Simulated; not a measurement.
# Mg2Zr3: what a guessed cell relaxes into, part 2 of 2

The task: take a trial cell of Mg2Zr3 to zero force and stress.

DFT PBE, scalar-relativistic, plane waves, PAW.

### 4 Spin check on a coarse mesh

Input file input.yaml:

```yaml
crystal:
  lattice:
    - [4.807677035, 0.0, 0.0]
    - [-2.4038385175, 4.1635704455, 0.0]
    - [0.0, 0.0, 5.9669693943]
  atoms:
    - { symbol: Mg, position: [0.6666666667, 0.3333333333, 0.3515737138] }
    - { symbol: Mg, position: [0.3333333333, 0.6666666667, 0.6484262862] }
    - { symbol: Zr, position: [0.3333333333, 0.6666666667, 0.1461181895], spin: 1.0 }
    - { symbol: Zr, position: [0.0, 0.0, 0.5], spin: 1.0 }
    - { symbol: Zr, position: [0.6666666667, 0.3333333333, 0.8538818105], spin: 1.0 }
basis:
  ecutwfc: 420
kpoints:
  mp_grid: { grid: [6, 6, 4] }
hamiltonian:
  xc: pbe
scf:
  occupations: { method: gaussian, width: 0.1 }
  lower_state_search: "off"
output:
  forces: true
  stress: true
  eigenvalues: true
  populations: true
magnetization:
  spin_polarized: true
```

Run with:

```
> dft run input.yaml --threads 1 --pin off --max-ram 2560MiB --backend cpu --events-out ev --progress --plain --runs-dir out
```

What it wrote (excerpt; [...] marks lines left out):

```text
[...]
SCF converged after 17 iterations
Magnetization: 0.0000 μB (28.0000 up, 28.0000 down)
Absolute magnetization: 0.0000 μB (∫|ρ↑−ρ↓|, with the PAW one-centre terms)
Spin contamination: 0.0000 ħ² per cell (⟨S²⟩ above its minimum at these occupations)
Per-site moments (μB) at R_I (Å): [(-4.911110676812146e-7, 1.2018533576139285), (-4.911110676867264e-7, 1.2018533576139285), (7.5361599650324256e-6, 1.2250063463475815), (-1.3710009945116294e-6, 1.2018533576139285), (7.536159964828509e-6, 1.2250063463475815)]
Free energy (F): -16396.801377 eV
[...]
E sigma→0 (E₀):  -16396.790640 eV
Entropy (-TS):   -0.021473 eV (-4.295 meV/atom)
Fermi energy:    9.864500 eV
[...]
--- Forces (eV/Å), atoms counted from 1 ---
  atom   1  Mg     0.00000000    -0.00000000     0.00748647
  atom   2  Mg     0.00000000     0.00000000    -0.00748647
  atom   3  Zr     0.00000000    -0.00000000    -0.00242210
  atom   4  Zr     0.00000000    -0.00000000     0.00000000
  atom   5  Zr     0.00000000     0.00000000     0.00242210
[...]
--- Stress (GPa, compression-positive) ---
        0.019330       0.000000      -0.000000
        0.000000       0.019330       0.000000
       -0.000000       0.000000      -0.002833
  P = ⅓ Tr σ = 0.0119 GPa (0.119 kbar)
--- Band table (eV; the first three rows and the last of 48) ---
[...]
--- Löwdin populations: 5 sites ---
  site symbol       q [e]    m [muB]
     0     Mg      8.9782    -0.0000
     1     Mg      8.9782    -0.0000
     2     Zr     12.3601     0.0000
     3     Zr     12.5236    -0.0000
     4     Zr     12.3601     0.0000
  spilling = 0.014284 (of n_electrons = 56.000000)
```

Run time: 23 s. Hardware: 1 thread of Arm Neoverse V1, shared host; peak memory 0.46 GiB.

Site by site:

```tsv
atom	Löwdin electrons
Mg1	8.98
Mg2	8.98
Zr3	12.36
Zr4	12.52
Zr5	12.36
```

The Löwdin counts miss 0.80 of the 56 electrons, which the atomic orbitals do not span, so they are no charges.

The same cell is solved with trial moments on Zr. The largest site moment that stays is 0.00 μB and the cell's total 0.00 μB. The workflow keeps spin only above 0.25 μB on a site, so the next run goes without spin.

### 5 Relaxation on the finer mesh

The end of the coarse run is made exact in the group found at a tolerance of 0.06 Å and reduced to its primitive cell.

Input file input.yaml:

```yaml
crystal:
  lattice:
    - [4.807677035, 0.0, 0.0]
    - [-2.4038385175, 4.1635704455, 0.0]
    - [0.0, 0.0, 5.9669693943]
  atoms:
    - { symbol: Mg, position: [0.6666666667, 0.3333333333, 0.3515737138] }
    - { symbol: Mg, position: [0.3333333333, 0.6666666667, 0.6484262862] }
    - { symbol: Zr, position: [0.3333333333, 0.6666666667, 0.1461181895] }
    - { symbol: Zr, position: [0.0, 0.0, 0.5] }
    - { symbol: Zr, position: [0.6666666667, 0.3333333333, 0.8538818105] }
basis:
  ecutwfc: 420
kpoints:
  mp_grid: { grid: [12, 12, 6] }
hamiltonian:
  xc: pbe
scf:
  occupations: { method: gaussian, width: 0.1 }
output:
  forces: true
  stress: true
  eigenvalues: true
relax:
  adjacent_minimum: "off"
  f_tol: 0.01
  max_steps: 80
  cell: { stress_tol: 0.05 }
```

Run with:

```
> dft run input.yaml --threads 1 --pin off --max-ram 2560MiB --backend cpu --events-out ev --progress --plain --runs-dir out
```

What it wrote (excerpt; [...] marks lines left out):

```text
Warning: RAYON_NUM_THREADS=1 ignored (pool sized by the plan → 1); use --threads N
[...]
Pseudopotentials: kind: paw
Pseudopotential: Mg, paw, valence charge 10, recommended cutoff 420 eV (normal), Mg.paw
Pseudopotential: Zr, paw, valence charge 12, recommended cutoff 420 eV (normal), Zr.paw
Functional definition: PBE
[...]
Crystal: 5 atoms, lattice volume = 119.441 Å³
Basis set: ecut = 420 eV, 2275 PW (Γ), exchange–correlation on 72×72×80 points (8 copies of the dense FFT grid, shifted against one another)
Bands: 34, of which v1, the nominal top of the filled ones, is band 28 counted from 1 (27 counted from 0)
Symmetry: 12 space group operations
Space group: P-3m1 (ITA 164), of the structure as read, at distance tolerance 4.9e-5 Å
k-points: 100 of 864
[...]
SCF iter   1: F=—  HF=-16396.803116 eV  |F-HF|=—  |Δ(HF+E_count)|=         —  Δρ=5.40e-3  dr2=1.61e-1  ethr=1.77e-3  ⟨swp⟩=4.6  Hψ=13178  notcnv=0
[...]
       -0.000000      -0.001405      -0.000000
        0.000000      -0.000000       0.001289
  P = ⅓ Tr σ = -0.0005 GPa (-0.005 kbar)
--- Band table (eV; the first three rows and the last of 100) ---
[...]
--- Relaxed structure (3 steps of the walk, 3 accepted, 1 SCFs on fresh bases) ---
  F+E_penalty+E_count = -16396.78716683 eV   max|allowed force component| = 4.799e-4 eV/Å   (the final SCF, on the basis selected at the relaxed cell)
  cell:  # Å, volume = 119.5804 Å³
    - [4.808650918565031, 0.0, 5.919167787782801e-19]
    - [-2.4043254592825156, 4.164413853408693, -2.9595838938914007e-19]
    - [7.346477887824842e-19, 2.333507986709299e-34, 5.971491267874237]
  atoms:
    - { symbol: Mg, position: [0.6666666666666666, 0.3333333333333333, 0.35193828496571694] }
    - { symbol: Mg, position: [0.3333333333333333, 0.6666666666666666, 0.648061715034283] }
    - { symbol: Zr, position: [0.3333333333333333, 0.6666666666666666, 0.1461320387013216] }
    - { symbol: Zr, position: [6.018531076210112e-35, -6.07119078467849e-36, 0.5] }
    - { symbol: Zr, position: [0.6666666666666666, 0.3333333333333333, 0.8538679612986784] }
```

Wall time 86 s (1 thread of Arm Neoverse V1, shared host); peak memory 0.58 GiB.

The steps of the relaxation:

| step | E - E(step 1) (eV/cell) | largest force component (eV/Å) | pressure (GPa) | volume (Å³) |
| --- | --- | --- | --- | --- |
| 1 | 0.0000 | 0.0153 | 0.07 | 119.44 |
| 2 | 0.0000 | 0.0116 | -0.05 | 119.67 |
| 3 | -0.0001 | 0.0005 | 0.00 | 119.58 |
| 4 | -0.0001 | 0.0005 | 0.00 | 119.58 |

Step 1 is the start. Step 4 repeats the geometry before it on a plane-wave basis chosen anew for that cell, so its energy need not be comparable with the rows above.

|  | before | after | change |
| --- | --- | --- | --- |
| a (Å) | 4.808 | 4.809 | 0.0 % |
| b (Å) | 4.808 | 4.809 | 0.0 % |
| c (Å) | 5.967 | 5.971 | +0.1 % |
| volume (Å³/atom) | 23.89 | 23.92 | +0.1 % |
| shortest distance (Å) | 2.914 | 2.914 | 0.0 % |
| space group (0.01 Å) | P-3m1 | P-3m1 | same |

The run keeps the 12 symmetry operations of the start, so it could not have lowered the symmetry.

### 6 Variant: mp_grid.grid [6, 6, 3]

Input file input.yaml:

```yaml
crystal:
  lattice:
    - [4.8086509186, 0.0, 0.0]
    - [-2.4043254593, 4.1644138534, 0.0]
    - [0.0, 0.0, 5.9714912679]
  atoms:
    - { symbol: Mg, position: [0.6666666667, 0.3333333333, 0.351938285] }
    - { symbol: Mg, position: [0.3333333333, 0.6666666667, 0.648061715] }
    - { symbol: Zr, position: [0.3333333333, 0.6666666667, 0.1461320387] }
    - { symbol: Zr, position: [0.0, 0.0, 0.5] }
    - { symbol: Zr, position: [0.6666666667, 0.3333333333, 0.8538679613] }
basis:
  ecutwfc: 420
kpoints:
  mp_grid: { grid: [6, 6, 3] }
hamiltonian:
  xc: pbe
scf:
  occupations: { method: gaussian, width: 0.1 }
output:
  forces: true
  eigenvalues: true
  stress: true
```

Run with:

```
> dft run input.yaml --threads 1 --pin off --max-ram 2560MiB --backend cpu --events-out ev --progress --plain --runs-dir out
```

What it wrote (excerpt; [...] marks lines left out):

```text
Warning: RAYON_NUM_THREADS=1 ignored (pool sized by the plan → 1); use --threads N
[...]
Pseudopotentials: kind: paw
Pseudopotential: Mg, paw, valence charge 10, recommended cutoff 420 eV (normal), Mg.paw
Pseudopotential: Zr, paw, valence charge 12, recommended cutoff 420 eV (normal), Zr.paw
Functional definition: PBE
[...]
Crystal: 5 atoms, lattice volume = 119.580 Å³
Basis set: ecut = 420 eV, 2287 PW (Γ), exchange–correlation on 72×72×80 points (8 copies of the dense FFT grid, shifted against one another)
Bands: 34, of which v1, the nominal top of the filled ones, is band 28 counted from 1 (27 counted from 0)
Symmetry: 12 space group operations
Space group: P-3m1 (ITA 164), of the structure as read, at distance tolerance 4.9e-5 Å
k-points: 17 of 108
[...]
SCF iter   1: F=—  HF=-16396.819509 eV  |F-HF|=—  |Δ(HF+E_count)|=         —  Δρ=5.59e-3  dr2=1.72e-1  ethr=1.77e-3  ⟨swp⟩=4.5  Hψ=2233  notcnv=0
[...]
SCF iter   8: F=-16396.801614 eV  HF=-16396.801614 eV  |F-HF|=9.13e-10  |Δ(HF+E_count)|=   3.88e-8  Δρ=1.93e-6  dr2=4.12e-9  ethr=1.79e-10  ⟨swp⟩=8.0  Hψ=2155  notcnv=0
[...]
SCF converged after 8 iterations
Free energy (F): -16396.801614 eV
[...]
E sigma→0 (E₀):  -16396.787149 eV
Entropy (-TS):   -0.028929 eV (-5.786 meV/atom)
Fermi energy:    9.836970 eV
[...]
--- Forces (eV/Å), atoms counted from 1 ---
  atom   1  Mg     0.00000000    -0.00000000    -0.00138966
  atom   2  Mg     0.00000000     0.00000000     0.00138966
  atom   3  Zr     0.00000000    -0.00000000    -0.04586814
  atom   4  Zr    -0.00000000    -0.00000000     0.00000000
  atom   5  Zr     0.00000000     0.00000000     0.04586814
[...]
--- Stress (GPa, compression-positive) ---
        0.043905       0.000000      -0.000000
        0.000000       0.043905       0.000000
       -0.000000      -0.000000      -0.363237
  P = ⅓ Tr σ = -0.0918 GPa (-0.918 kbar)
--- Band table (eV; the first three rows and the last of 17) ---
[...]
```

Run time: 4 s. Hardware: 1 thread of Arm Neoverse V1, shared host; peak memory 0.37 GiB.

```tsv
run	ending	energy change	pressure (GPa)	gap (eV)	force (eV/Å)	cycles	time
step 5	converged	0	0.0	0.00	0.00	-	86 s
variant	converged	-2.9 meV/atom	-0.1	0.00	0.05	8	4 s
```

Changing the k-point mesh moves the energy by -2.9 meV/atom, and the largest force goes from 0.00 to 0.05 eV/Å. Sampling errors of the energy have no fixed sign.

### 7 Results

This closing draws on all 2 parts. Changes of volume or cell count from the first structure of part 1.

| quantity | value |
| --- | --- |
| symmetry at the end (tolerance 0.05 Å) | space group P-3m1 (No. 164) |
| conventional cell | a = 4.809 Å, b = 4.809 Å, c = 5.971 Å, α = 90.00°, β = 90.00°, γ = 120.00° |
| volume | 23.92 Å³/atom |
| energy over the elements | +0.47 eV/atom |
| gap on the mesh | none (metal) |

In words: The space group P-3m1 (No. 164) is kept, and the volume per atom grows by 5.8 % from the first guess. The formation energy is positive, so the separate elements lie lower. No finished test with a distortion of lower symmetry is shown, so the end may be a saddle point. Other magnetic orders were not searched.
